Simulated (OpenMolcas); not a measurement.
**Mo⁵⁺ among point charges: CASSCF and CASPT2 levels and susceptibility**

How does a field of 8 point charges split the states of Mo⁵⁺, and what χT follows?

Program: OpenMolcas 26.06. Level of theory: state-averaged CASSCF and CASPT2, spin-orbit coupling by RASSI with atomic mean-field integrals. These are calculated values, not measurements, unless marked.

**1. What is computed**

```
Species                           : Mo⁵⁺ (molybdenum, Z = 42, 37 electrons)
Basis                             : ANO-RCC-VDZP [6s5p3d1f], 43 functions
Scalar Hamiltonian                : DKH2, point nucleus
Inactive shells                   : 1s 2s 2p 3s 3p 3d 4s 4p
Active space                      : 1 electron in 5 orbitals (4d)
Some configurations of this space : 4d
Orbitals                          : optimised for each spin and parity, averaged over all roots
```

Outer shells as boxes (Hund's rule):

4d
```
4d [↑ ][  ][  ][  ][  ]
```

The ion sits among 8 point charges of -1.2 e arranged as a cube (Oh), 2.05 Å from the ion.

The work runs as a chain of OpenMolcas steps in one folder; each step below is one input file. Labels, J, g values, rates, χT and fits are worked out afterwards by a script from the matrices that RASSI stores. The input lists half of the charges; inversion (Group=XYZ) makes the rest.

**2. GATEWAY and SEWARD: basis and integrals**

File a.inp:

```
&GATEWAY
Coord
1

Mo 0.0 0.0 0.0
Basis=ANO-RCC-VDZP
Group=XYZ
NoMove
AngMom=0.0 0.0 0.0
AMFI
XField
4 Angstrom 0
1.183568 1.183568 1.183568 -1.200000
1.183568 1.183568 -1.183568 -1.200000
1.183568 -1.183568 1.183568 -1.200000
1.183568 -1.183568 -1.183568 -1.200000
&SEWARD
```

The program printed:

```text
Basis set label: MO.ANO-RCC...6S5P3D1F.

      Electronic valence basis set:
      ------------------
      Associated Effective Charge  42.000000 au
      Associated Actual Charge     42.000000 au
      Nuclear Model: Point charge

      Shell  nPrim  nBasis  Cartesian Spherical Contaminant
         s      21       6        X
         p      18       5        X
         d      13       3                 X
         f       6       1                 X
                  Relativistic Douglas-Kroll-Hess integrals:
                    - DKH order of Hamiltonian: 2
                    - DKH order of Properties : 0
                  Atomic mean-field integrals
```

**3. Reference wave functions, doublets of even parity, 5 roots**

File a.inp:

```
&RASSCF
FileOrb=start.orb
Symmetry=1
Spin=2
nActEl=1 0 0
Inactive=9 9
Ras2=5 0
CIRoot=5 5 1
SDav=5
CIMx=300
Iter=120 100
PrWF=0.3
OrbListing=Nothing
MaxOrb=0
>>> COPY $Project.JobIph JOB001
```

start.orb holds the contracted functions of the basis, ordered by shell, or the orbitals of the step before.

The program printed, cut to the lines that bear on the results:

```text
[...]
      Number of active orbitals                  5
[...]
      Spin quantum number                      0.5
[...]
      Active orbitals                            5   0
[...]
      Number of CSFs                             5
      Number of root(s) required                 5
[...]
      Convergence after  7 iterations
[...]
      Natural orbitals and occupation numbers for root  1
      sym 1:   0.000000  -0.000000   0.000000   0.000000   1.000000
      Natural orbitals and occupation numbers for root  2
      sym 1:   0.000000   1.000000   0.000000   0.000000  -0.000000
      Natural orbitals and occupation numbers for root  3
      sym 1:   1.000000  -0.000000  -0.000000   0.000000  -0.000000
::    RASSCF root number  1 Total energy:  -4052.94133840
::    RASSCF root number  2 Total energy:  -4052.94133840
::    RASSCF root number  3 Total energy:  -4052.92041256
::    RASSCF root number  4 Total energy:  -4052.92041256
::    RASSCF root number  5 Total energy:  -4052.92041256
```

**4. RASSI: spin-orbit coupling between the states**

File a.inp:

```
&RASSI
NrOfJobIphs=1 5
1 2 3 4 5
IphNames
JOB001
EJob
SpinOrbit
DIPRint=1.0
SOCoupling=1000.0
Subsets=2
Property=9
'ANGMOM' 1 'ANGMOM' 2 'ANGMOM' 3 'MLTPL  1' 1 'MLTPL  1' 2 'MLTPL  1' 3
'AMFI' 1 'AMFI' 2 'AMFI' 3
SOProperty=3
'ANGMOM' 1 'ANGMOM' 2 'ANGMOM' 3
```

The program printed, cut to the lines that bear on the results:

```text
SPIN-FREE ENERGIES:
  (Shifted by EMIN (a.u.) =      -4052.9413383957)
 SF State       Relative EMIN(au)   Rel lowest level(eV)    D:o, cm**(-1)      L_eff
     1             0.0000000000        0.0000000000              0.0000         2.0
     2             0.0000000000        0.0000000000              0.0000         2.0
     3             0.0209258394        0.5694210992           4592.6909         2.0
     4             0.0209258394        0.5694210992           4592.6909         2.0
     5             0.0209258394        0.5694210992           4592.6909         2.0
     Dipole printing threshold changed to   1.00000000E+00
Eigenvalues of complex Hamiltonian:
   -----------------------------------
  (Shifted by EMIN (a.u.) =      -4052.9413383957)
 SO State       Relative EMIN(au)   Rel lowest level(eV)    D:o, cm**(-1)     J-value
     1            -0.0015981211        0.0000000000              0.0000         1.6
     2            -0.0015981211        0.0000000000              0.0000         1.7
     3            -0.0015981211        0.0000000000              0.0000         1.4
     4            -0.0015981211        0.0000000000              0.0000         1.0
     5             0.0201639247        0.5921754328           4776.2170         2.0
     6             0.0201639247        0.5921754328           4776.2170         2.0
     7             0.0201639247        0.5921754328           4776.2170         1.5
     8             0.0201639247        0.5921754328           4776.2170         1.5
     9             0.0256459110        0.7413478785           5979.3739         2.0
    10             0.0256459110        0.7413478785           5979.3739         2.0
Weights of the five most important spin-orbit-free states for each spin-orbit state.
[...]
```

Time for these steps: 1.4 s (1 thread, shared host).

Spin-free states, with their symmetry labels:

| state | degeneracy | E (cm-1) | free-ion L (%) |
| --- | --- | --- | --- |
| 2E | 2 | 0 | D (100) |
| 2T2 | 3 | 4593 | D (100) |

With spin-orbit coupling:

| E (cm-1) | Degeneracy | Label | 2S+1 | g |
| --- | --- | --- | --- | --- |
| 0.0 | 4 | Γ8 | 2 |  |
| 4776 | 4 | Γ8 | 2 |  |
| 5979 | 2 | Γ7 | 2 | 2.00 2.00 2.00 |

Principal g values are given for doublets only; a zero marks a field direction without first-order Zeeman splitting.

Powder χT (cm³ K/mol): 0.16 at 2 K, 0.16 at 5 K, 0.16 at 10 K, 0.17 at 20 K, 0.17 at 50 K, 0.18 at 100 K, 0.19 at 150 K, 0.20 at 200 K, 0.21 at 250 K, 0.22 at 300 K.

A ligand-field fit to the states below 45000 cm-1 gives 10Dq = -4593 cm-1, the gap between the two states.

**5. CASPT2: IPEA 0.25, imaginary shift 0.1 (closed shells correlated: 4s 4p)**

File a.inp:

```
>>> COPY JOB001 $Project.JobIph
&CASPT2
Multistate=5 1 2 3 4 5
NoMult
Frozen=8 6
IPEA=0.25
Imaginary=0.1
MaxIter=60
WThr=0.0 0.3 0.05
PrWF=0.5
NoMix
```

The program printed:

```text
Orbital specifications:
      -----------------------

      Symmetry species                           1   2
                                                ag  au
      Frozen orbitals                            8   6
      Inactive orbitals                          1   3
      Active orbitals                            5   0
      Secondary orbitals                         7  13
      Deleted orbitals                           0   0
      Number of basis functions                 21  22
Type of calculation                        SS-CASPT2
      Fock operator                              state-specific
      IPEA shift                                 0.25
      Real shift                                 0.00
      Imaginary shift                            0.10
      The input orbitals will be transformed to quasi-canonical
Reference energy:       -4052.9413383957
      E2 (Non-variational):      -0.1664352218
      Shift correction:          -0.0000763195
      E2 (Variational):          -0.1665115414
      Total energy:           -4053.1078499370
      Residual norm:              0.0000001279
      Reference weight:           0.96647
      Contributions to the CASPT2 correlation energy
      Active & Virtual Only:          0.0000000000
      One Inactive Excited:          -0.0359549947
      Two Inactive Excited:          -0.1304802272
Reference energy:       -4052.9413383957
      E2 (Non-variational):      -0.1664908888
      Shift correction:          -0.0000764453
      E2 (Variational):          -0.1665673341
      Total energy:           -4053.1079057297
      Residual norm:              0.0000001218
      Reference weight:           0.96644
      Contributions to the CASPT2 correlation energy
      Active & Virtual Only:          0.0000000000
      One Inactive Excited:          -0.0360122556
      Two Inactive Excited:          -0.1304786332
::    CASPT2 Root  1     Total energy:  -4053.10784994
::    CASPT2 Root  2     Total energy:  -4053.10790573
::    CASPT2 Root  3     Total energy:  -4053.08687120
::    CASPT2 Root  4     Total energy:  -4053.08687123
::    CASPT2 Root  5     Total energy:  -4053.08687120
```

Time for this run: 0.42 s (1 thread, shared host).

SS-CASPT2: lowest energy less the reference's lowest, -0.1665 hartree; reference weights 0.966.

States without spin-orbit coupling:

| state | degeneracy | E (cm-1) | free-ion L (%) |
| --- | --- | --- | --- |
| 2E | 2 | 0 | D (100) |
| 2T2 | 3 | 4610 | D (100) |

With spin-orbit coupling:

```csv
E (cm-1),Degeneracy,Label,2S+1,g
0,4,Γ8,2,
4790,4,Γ8,2,
6000,2,Γ7,2,2.00 2.00 2.00
```

Powder χT (cm³ K/mol): 0.16 at 2 K, 0.16 at 5 K, 0.16 at 10 K, 0.17 at 20 K, 0.17 at 50 K, 0.18 at 100 K, 0.19 at 150 K, 0.20 at 200 K, 0.21 at 250 K, 0.22 at 300 K.

A ligand-field fit to the states below 45000 cm-1 gives 10Dq = -4610 cm-1, the gap between the two states.

**6. The methods side by side**

A. CASSCF
B. SS-CASPT2, IPEA 0.25, imaginary shift 0.1 (closed shells correlated: 4s 4p)

| method | ground state | first state of that spin (cm-1) | first gap with spin-orbit (cm-1) | χT at 300 K |
| --- | --- | --- | --- | --- |
| A | 2E | 2T2 4593 | 4776.2 | 0.22 |
| B | 2E | 2T2 4610 | 4791.4 | 0.22 |

**7. Results**

```
                                            quantity                                                                        value
                                              method  SS-CASPT2, IPEA 0.25, imaginary shift 0.1 (closed shells correlated: 4s 4p)
                              spin-free ground state                                               2E, 2-fold in its orbital part
first state of the same spin within the active space                                                             2T2 at 4610 cm⁻¹
                                        lowest level                                                                    4-fold Γ8
                                          next level                                                                  4791.4 cm⁻¹
                                         χT at 300 K                                                               0.22 cm³ K/mol
                           effective moment at 300 K                                                                      1.31 μB
```

Cost by method:

| method | time of its own steps | time with the reference |
| --- | --- | --- |
| A. CASSCF | 1.4 s | 1.4 s |
| B. SS-CASPT2, IPEA 0.25, imaginary shift 0.1, +4s 4p | 0.42 s | 1.8 s |

Times are of one thread on a shared host.

In words: The spin-free ground state (2E) comes to 100 % from free-ion D terms and keeps the highest spin of the shell. χT at 300 K is 0.22, against 0.38 cm³ K/mol for the spin alone, so orbital moment lowers it. A ligand-field fit to the states below 45000 cm-1 gives 10Dq = -4610 cm-1, the gap between the two states. CASPT2 does not keep the components of a term degenerate, and the means are used. An orbital doublet at a regular site is open to a Jahn-Teller distortion, which this geometry leaves out. The field of point charges can differ much from that of real complexes. This is an electrostatic model: the charges have no orbitals.

Timing: of two timed runs behind this, the shorter took 0.42 s of wall time and the longer 1.4 s, on one thread (processor not recorded).
